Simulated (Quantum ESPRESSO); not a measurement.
# FeB2 (P6/mmm) in Quantum ESPRESSO: reference runs

Reference runs on FeB2: the cell as given and a disturbed copy.

Everything below comes from runs of Quantum ESPRESSO 7.5. Logs are shortened: lines on timing, memory, paths and dates and some standing lists are left out, and cuts for length are marked.

## 1. The structure

It takes space group P6/mmm (No. 191, hexagonal). The conventional cell has a = 3.045 Å, b = 3.045 Å, c = 3.035 Å, α = 90.00°, β = 90.00°, γ = 120.00°. Fe (site symmetry 6/mmm) is surrounded by 12 B at 2.32 Å. B (site symmetry -6m2) has 3 B at 1.76 Å as nearest neighbours.

## 2. Single point, PBE, collinear spin, ferromagnetic start

Contents of pw.in:

```
&CONTROL
  calculation = 'scf'
  prefix = 'pwscf'
  outdir = './tmp'
  pseudo_dir = './pseudo'
  tprnfor = .true.
  tstress = .true.
  disk_io = 'nowf'
/
&SYSTEM
  ibrav = 0
  nat = 3
  ntyp = 2
  ecutwfc = 64
  ecutrho = 782
  nbnd = 21
  occupations = 'smearing'
  smearing = 'fd'
  degauss = 0.00367493
  nspin = 2
  starting_magnetization(1) = 0.1875
  starting_magnetization(2) = 0
/
&ELECTRONS
  conv_thr = 6d-10
  electron_maxstep = 120
  mixing_beta = 0.3
/
ATOMIC_SPECIES
Fe    55.8450 Fe.pbe-spn-kjpaw_psl.0.2.1.UPF
B     10.8100 b_pbe_v1.4.uspp.F.UPF
CELL_PARAMETERS angstrom
   3.0450000000    0.0000000000    0.0000000000
  -1.5225000000    2.6370473545    0.0000000000
   0.0000000000    0.0000000000    3.0350000000
ATOMIC_POSITIONS crystal
Fe     0.0000000000    0.0000000000    0.0000000000
B      0.6666666667    0.3333333333    0.5000000000
B      0.3333333333    0.6666666667    0.5000000000
K_POINTS automatic
10 10 9 0 0 0
```

Potentials or basis: SSSP 1.3 efficiency PBE.

Started as:

```
> OMP_NUM_THREADS=1 mpirun -n 2 pw.x -nk 2 -in pw.in > pw.out
```

pw.out:

```text
This program is part of the open-source Quantum ESPRESSO suite
     for quantum simulation of materials; please cite
         "P. Giannozzi et al., J. Phys.:Condens. Matter 21 395502 (2009);
         "P. Giannozzi et al., J. Phys.:Condens. Matter 29 465901 (2017);
         "P. Giannozzi et al., J. Chem. Phys. 152 154105 (2020);
     in publications or presentations arising from this work. More details at

     file Fe.pbe-spn-kjpaw_psl.0.2.1.UPF: wavefunction(s)  3D renormalized
     Message from routine setup:
     using ibrav=0 with symmetry is DISCOURAGED, use correct ibrav instead

     K-points division:     npool     =       2
     Subspace diagonalization in iterative solution of the eigenvalue problem:
     a serial algorithm will be used

     G-vector sticks info
     --------------------
     sticks:   dense  smooth     PW     G-vecs:    dense   smooth      PW
     Sum        1789     583    187                60843    11495    1883

     Using Slab Decomposition

     bravais-lattice index     =            0
     lattice parameter (alat)  =       5.7542  a.u.
     unit-cell volume          =     164.4601 (a.u.)^3
     number of atoms/cell      =            3
     number of atomic types    =            2
     number of electrons       =        22.00
     number of Kohn-Sham states=           21
     kinetic-energy cutoff     =      64.0000  Ry
     charge density cutoff     =     782.0000  Ry
     scf convergence threshold =      6.0E-10
     mixing beta               =       0.3000
     number of iterations used =            8  plain     mixing
     Exchange-correlation=  SLA  PW   PBX  PBC
                           (   1   4   3   4   0   0   0)

     celldm(1)=   5.754216  celldm(2)=   0.000000  celldm(3)=   0.000000
     celldm(4)=   0.000000  celldm(5)=   0.000000  celldm(6)=   0.000000

     crystal axes: (cart. coord. in units of alat)
               a(1) = (   1.000000   0.000000   0.000000 )
               a(2) = (  -0.500000   0.866025   0.000000 )
               a(3) = (   0.000000   0.000000   0.996716 )

     reciprocal axes: (cart. coord. in units 2 pi/alat)
               b(1) = (  1.000000  0.577350 -0.000000 )
               b(2) = (  0.000000  1.154701  0.000000 )
               b(3) = (  0.000000 -0.000000  1.003295 )

     PseudoPot. # 1 for Fe read from file:
     Fe.pbe-spn-kjpaw_psl.0.2.1.UPF
     Pseudo is Projector augmented-wave + core cor, Zval = 16.0
     Generated using "atomic" code by A. Dal Corso  v.5.0.99 svn rev. 10869
     Shape of augmentation charge: PSQ
     Using radial grid of 1191 points,  6 beta functions with:
                l(1) =   0
                l(2) =   0
                l(3) =   1
                l(4) =   1
                l(5) =   2
                l(6) =   2
     Q(r) pseudized with 0 coefficients

     PseudoPot. # 2 for B  read from file:
     b_pbe_v1.4.uspp.F.UPF
     Pseudo is Ultrasoft + core correction, Zval =  3.0
     Generated by new atomic code, or converted to UPF format
     Using radial grid of  781 points,  4 beta functions with:
                l(1) =   0
                l(2) =   0
                l(3) =   1
                l(4) =   1
     Q(r) pseudized with  8 coefficients,  rinner =    1.100   1.100   1.100

     atomic species   valence    mass     pseudopotential
     Fe               16.00    55.84500     Fe( 1.00)
     B                 3.00    10.81000     B ( 1.00)

     Starting magnetic structure
     atomic species   magnetization
     Fe              0.188
     B               0.000

     24 Sym. Ops., with inversion, found

   Cartesian axes

     site n.     atom                  positions (alat units)
         1        Fe     tau(   1) = (   0.0000000   0.0000000   0.0000000  )
         2        B      tau(   2) = (   0.5000000   0.2886751   0.4983580  )
         3        B      tau(   3) = (  -0.0000000   0.5773503   0.4983580  )

     number of k points=    70  Fermi-Dirac smearing, width (Ry)=  0.0037
                       cart. coord. in units 2pi/alat
        k(    1) = (   0.0000000   0.0000000   0.0000000), wk =   0.0011111
        k(    2) = (   0.0000000   0.0000000   0.1114772), wk =   0.0022222
        k(    3) = (   0.0000000   0.0000000   0.2229544), wk =   0.0022222
        k(    4) = (   0.0000000   0.0000000   0.3344316), wk =   0.0022222
        k(    5) = (   0.0000000   0.0000000   0.4459088), wk =   0.0022222
        k(    6) = (   0.0000000   0.1154701   0.0000000), wk =   0.0066667
[... 62 lines left out ...]
        k(   69) = (   0.3000000   0.5196152   0.3344316), wk =   0.0133333
        k(   70) = (   0.3000000   0.5196152   0.4459088), wk =   0.0133333

     Dense  grid:    60843 G-vectors     FFT dimensions: (  54,  54,  54)

     Smooth grid:    11495 G-vectors     FFT dimensions: (  30,  30,  30)

     Check: negative core charge=   -0.000012
     Generating pointlists ...
     new r_m :   0.3146 (alat units)  1.8103 (a.u.) for type    1
     new r_m :   0.2382 (alat units)  1.3704 (a.u.) for type    2

     Initial potential from superposition of free atoms

     starting charge      21.9990, renormalised to      22.0000
     Starting wfcs are   21 randomized atomic wfcs
     Checking if some PAW data can be deallocated...

     Self-consistent Calculation

     iteration #  1     ecut=    64.00 Ry     beta= 0.30
     Davidson diagonalization with overlap
     ethr =  1.00E-02,  avg # of iterations =  3.2

     total energy              =    -341.95395784 Ry
     estimated scf accuracy    <       0.34323836 Ry

     total magnetization       =     2.97 Bohr mag/cell
     absolute magnetization    =     3.05 Bohr mag/cell

     iteration #  2     ecut=    64.00 Ry     beta= 0.30
     Davidson diagonalization with overlap
     ethr =  1.56E-03,  avg # of iterations =  1.8

     negative rho (up, down):  0.000E+00 3.508E-06

     total energy              =    -342.00184060 Ry
     estimated scf accuracy    <       0.37280006 Ry

     total magnetization       =     2.17 Bohr mag/cell
     absolute magnetization    =     2.28 Bohr mag/cell

     iteration #  3     ecut=    64.00 Ry     beta= 0.30
     Davidson diagonalization with overlap
     ethr =  1.56E-03,  avg # of iterations =  1.1

     negative rho (up, down):  0.000E+00 4.961E-05

     total energy              =    -342.04802203 Ry
     estimated scf accuracy    <       0.02168445 Ry

     total magnetization       =     2.66 Bohr mag/cell
     absolute magnetization    =     2.76 Bohr mag/cell

     iteration #  4     ecut=    64.00 Ry     beta= 0.30
     Davidson diagonalization with overlap
     ethr =  9.86E-05,  avg # of iterations =  2.1

     negative rho (up, down):  0.000E+00 4.950E-05

     total energy              =    -342.05334163 Ry
     estimated scf accuracy    <       0.00963218 Ry

     total magnetization       =     2.44 Bohr mag/cell
     absolute magnetization    =     2.56 Bohr mag/cell

     iteration #  5     ecut=    64.00 Ry     beta= 0.30
     Davidson diagonalization with overlap
     ethr =  4.38E-05,  avg # of iterations =  1.3

     negative rho (up, down):  0.000E+00 6.327E-05

     total energy              =    -342.05478703 Ry
     estimated scf accuracy    <       0.00144015 Ry

     total magnetization       =     2.49 Bohr mag/cell
     absolute magnetization    =     2.61 Bohr mag/cell

     iteration #  6     ecut=    64.00 Ry     beta= 0.30
     Davidson diagonalization with overlap
     ethr =  6.55E-06,  avg # of iterations =  2.5

     negative rho (up, down):  0.000E+00 6.199E-05

     total energy              =    -342.05525110 Ry
     estimated scf accuracy    <       0.00019827 Ry

     total magnetization       =     2.43 Bohr mag/cell
     absolute magnetization    =     2.56 Bohr mag/cell

     iteration #  7     ecut=    64.00 Ry     beta= 0.30
     Davidson diagonalization with overlap
     ethr =  9.01E-07,  avg # of iterations =  2.0

     negative rho (up, down):  0.000E+00 5.607E-05

     total energy              =    -342.05525910 Ry
     estimated scf accuracy    <       0.00043251 Ry

     total magnetization       =     2.40 Bohr mag/cell
     absolute magnetization    =     2.53 Bohr mag/cell

     iteration #  8     ecut=    64.00 Ry     beta= 0.30
     Davidson diagonalization with overlap
     ethr =  9.01E-07,  avg # of iterations =  1.4

     negative rho (up, down):  0.000E+00 5.473E-05

     total energy              =    -342.05536013 Ry
     estimated scf accuracy    <       0.00011571 Ry

     total magnetization       =     2.36 Bohr mag/cell
     absolute magnetization    =     2.49 Bohr mag/cell

     iteration #  9     ecut=    64.00 Ry     beta= 0.30
     Davidson diagonalization with overlap
     ethr =  5.26E-07,  avg # of iterations =  1.0

     negative rho (up, down):  0.000E+00 5.368E-05

     total energy              =    -342.05537910 Ry
     estimated scf accuracy    <       0.00002893 Ry

     total magnetization       =     2.36 Bohr mag/cell
     absolute magnetization    =     2.48 Bohr mag/cell

     iteration # 10     ecut=    64.00 Ry     beta= 0.30
     Davidson diagonalization with overlap
     ethr =  1.32E-07,  avg # of iterations =  1.5

     negative rho (up, down):  0.000E+00 5.301E-05

     total energy              =    -342.05539127 Ry
     estimated scf accuracy    <       0.00000476 Ry

     total magnetization       =     2.35 Bohr mag/cell
     absolute magnetization    =     2.47 Bohr mag/cell

     iteration # 11     ecut=    64.00 Ry     beta= 0.30
     Davidson diagonalization with overlap
     ethr =  2.16E-08,  avg # of iterations =  2.1

     negative rho (up, down):  0.000E+00 5.303E-05

     total energy              =    -342.05539866 Ry
     estimated scf accuracy    <       0.00000010 Ry

     total magnetization       =     2.34 Bohr mag/cell
     absolute magnetization    =     2.45 Bohr mag/cell

     iteration # 12     ecut=    64.00 Ry     beta= 0.30
     Davidson diagonalization with overlap
     ethr =  4.64E-10,  avg # of iterations =  4.1

     negative rho (up, down):  0.000E+00 5.304E-05

     total energy              =    -342.05540036 Ry
     estimated scf accuracy    <       0.00000004 Ry

     total magnetization       =     2.34 Bohr mag/cell
     absolute magnetization    =     2.45 Bohr mag/cell

     iteration # 13     ecut=    64.00 Ry     beta= 0.30
     Davidson diagonalization with overlap
     ethr =  1.80E-10,  avg # of iterations =  1.4

     negative rho (up, down):  0.000E+00 5.304E-05

     total energy              =    -342.05540116 Ry
     estimated scf accuracy    <          2.6E-09 Ry

     total magnetization       =     2.34 Bohr mag/cell
     absolute magnetization    =     2.45 Bohr mag/cell

     iteration # 14     ecut=    64.00 Ry     beta= 0.30
     Davidson diagonalization with overlap
     ethr =  1.16E-11,  avg # of iterations =  2.5

     negative rho (up, down):  0.000E+00 5.306E-05

     Magnetic moment per site  (integrated on atomic sphere of radius R)
     atom   1 (R=0.315)  charge= 14.0592  magn=  2.1529
     atom   2 (R=0.238)  charge=  1.3585  magn=  0.0544
     atom   3 (R=0.238)  charge=  1.3585  magn=  0.0544

     End of self-consistent calculation

     Number of k-points >= 100: set verbosity='high' to print the bands.

     the Fermi energy is    15.2324 ev

!    total energy              =    -342.05540188 Ry
     estimated scf accuracy    <          3.0E-10 Ry
     smearing contrib. (-TS)   =      -0.00131281 Ry
     internal energy E=F+TS    =    -342.05408906 Ry

     The total energy is F=E-TS. E is the sum of the following terms:
     one-electron contribution =    -138.00034411 Ry
     hartree contribution      =      81.95464455 Ry
     xc contribution           =     -40.83455306 Ry
     ewald contribution        =    -169.03046839 Ry
     one-center paw contrib.   =     -76.14336805 Ry

     total magnetization       =     2.34 Bohr mag/cell
     absolute magnetization    =     2.45 Bohr mag/cell

     convergence has been achieved in  14 iterations

     negative rho (up, down):  0.000E+00 5.306E-05

     Forces acting on atoms (cartesian axes, Ry/au):

     atom    1 type  1   force =    -0.00000000   -0.00000000   -0.00000000
     atom    2 type  2   force =    -0.00000000   -0.00000000   -0.00000000
     atom    3 type  2   force =     0.00000000    0.00000000   -0.00000000

     Total force =     0.000000     Total SCF correction =     0.000000

     Computing stress (Cartesian axis) and pressure

     negative rho (up, down):  0.000E+00 5.306E-05
          total   stress  (Ry/bohr**3)                   (kbar)     P=     -126.30
  -0.00098845   0.00000000   0.00000000         -145.41        0.00        0.00
   0.00000000  -0.00098845   0.00000000            0.00     -145.41        0.00
  -0.00000000   0.00000000  -0.00059889           -0.00        0.00      -88.10

=------------------------------------------------------------------------------=
   JOB DONE.
=------------------------------------------------------------------------------=
```

Run time: 43 s. Hardware: 2 MPI ranks of AMD EPYC 7R43 (Zen 3), shared host; peak memory 0.44 GiB.

What came out:

```yaml
Free_energy: -4653.9008 eV
Pressure: -12.6 GPa
Band_gap_on_the_k_mesh: none (metal or under the smearing width)
Net_moment: 2.34 μB per cell
Absolute_moment: 2.45 μB per cell
Site_moments: Fe +2.15; B +0.05 μB
Valence_electrons_inside_the_program's_atomic_spheres: Fe 14.06; B 1.36
```

Levels at points of the mesh, in eV from the Fermi level:
Spin up:
```tsv
k point	band 9	band 10	band 11	band 12	band 13	band 14	band 15	band 16
(0.00, 0.00, 0.00)	-2.36	-2.36	-2.28	0.91	0.91	4.65	4.65	6.75
(0.00, -0.50, 0.00)	-4.08	-2.57	-2.08	-1.75	3.72	4.13	5.48	7.56
```
Spin down:
```csv
k point,band 7,band 8,band 9,band 10,band 11,band 12,band 13,band 14
"(0.00, 0.00, 0.00)",-3.25,-2.49,-2.27,-0.47,-0.47,2.24,2.24,4.88
"(0.00, -0.50, 0.00)",-3.82,-3.24,-2.80,-0.72,0.16,0.65,3.70,4.97
```

Caveat: a cell with one magnetic atom can't hold antiferromagnetic order, which such compounds often take.

## 3. Single point, PBE, collinear spin, ferromagnetic start (atoms moved at random, drawn with an rms of 0.05 Å)

pw.in: that of step 2 with these lines changed.

```diff
@@ -36,5 +36,5 @@
 ATOMIC_POSITIONS crystal
-Fe     0.0000000000    0.0000000000    0.0000000000
-B      0.6666666667    0.3333333333    0.5000000000
-B      0.3333333333    0.6666666667    0.5000000000
+Fe     0.0108540000    0.0080300000   -0.0035460000
+B      0.6498910000    0.3239620000    0.5025760000
+B      0.3355090000    0.6803250000    0.5081370000
 K_POINTS automatic
```

Potentials or basis: SSSP 1.3 efficiency PBE.

Started as:

```
> OMP_NUM_THREADS=1 mpirun -n 2 pw.x -nk 2 -in pw.in > pw.out
```

pw.out:

```text
This program is part of the open-source Quantum ESPRESSO suite
     for quantum simulation of materials; please cite
         "P. Giannozzi et al., J. Phys.:Condens. Matter 21 395502 (2009);
         "P. Giannozzi et al., J. Phys.:Condens. Matter 29 465901 (2017);
         "P. Giannozzi et al., J. Chem. Phys. 152 154105 (2020);
     in publications or presentations arising from this work. More details at

     file Fe.pbe-spn-kjpaw_psl.0.2.1.UPF: wavefunction(s)  3D renormalized

     K-points division:     npool     =       2
     Subspace diagonalization in iterative solution of the eigenvalue problem:
     a serial algorithm will be used

     G-vector sticks info
     --------------------
     sticks:   dense  smooth     PW     G-vecs:    dense   smooth      PW
     Sum        1789     583    187                60843    11495    1883

     Using Slab Decomposition

     bravais-lattice index     =            0
[... 240 lines left out ...]
     atom   3 (R=0.230)  charge=  1.2404  magn=  0.0452

     End of self-consistent calculation

     Number of k-points >= 100: set verbosity='high' to print the bands.

     the Fermi energy is    15.2407 ev

!    total energy              =    -342.05348353 Ry
     estimated scf accuracy    <          3.4E-10 Ry
     smearing contrib. (-TS)   =      -0.00128119 Ry
     internal energy E=F+TS    =    -342.05220235 Ry

     The total energy is F=E-TS. E is the sum of the following terms:
     one-electron contribution =    -138.08418572 Ry
     hartree contribution      =      81.99974303 Ry
     xc contribution           =     -40.83543438 Ry
     ewald contribution        =    -168.98893379 Ry
     one-center paw contrib.   =     -76.14339150 Ry

     total magnetization       =     2.29 Bohr mag/cell
     absolute magnetization    =     2.41 Bohr mag/cell

     convergence has been achieved in  15 iterations

     Forces acting on atoms (cartesian axes, Ry/au):

     atom    1 type  1   force =    -0.00709560   -0.00194751    0.00736043
     atom    2 type  2   force =     0.00829835    0.02356163   -0.00042405
     atom    3 type  2   force =    -0.00120275   -0.02161412   -0.00693637

     Total force =     0.035345     Total SCF correction =     0.000017

     Computing stress (Cartesian axis) and pressure

          total   stress  (Ry/bohr**3)                   (kbar)     P=     -121.59
  -0.00105990  -0.00001360  -0.00001723         -155.92       -2.00       -2.53
  -0.00001360  -0.00083061  -0.00000370           -2.00     -122.19       -0.54
  -0.00001723  -0.00000370  -0.00058910           -2.53       -0.54      -86.66

=------------------------------------------------------------------------------=
   JOB DONE.
=------------------------------------------------------------------------------=
```

It took 3.4 min on 2 MPI ranks of AMD EPYC 7R43 (Zen 3), shared host; peak memory 0.78 GiB.

What came out:

```
Free energy                                           : -4653.8747 eV
Pressure                                              : -12.2 GPa
Largest force                                         : 0.642 eV/Å
Band gap on the k mesh                                : none (metal or under the smearing width)
Net moment                                            : 2.29 μB per cell
Absolute moment                                       : 2.41 μB per cell
Site moments                                          : Fe +2.11; B +0.05 μB
Valence electrons inside the program's atomic spheres : Fe 13.91; B 1.24
```

Forces on the atoms (eV/Å):
```
Fe  -0.182 -0.050  0.189
B    0.213  0.606 -0.011
B   -0.031 -0.556 -0.178
```

Caveat: a cell with one magnetic atom can't hold antiferromagnetic order, which such compounds often take.
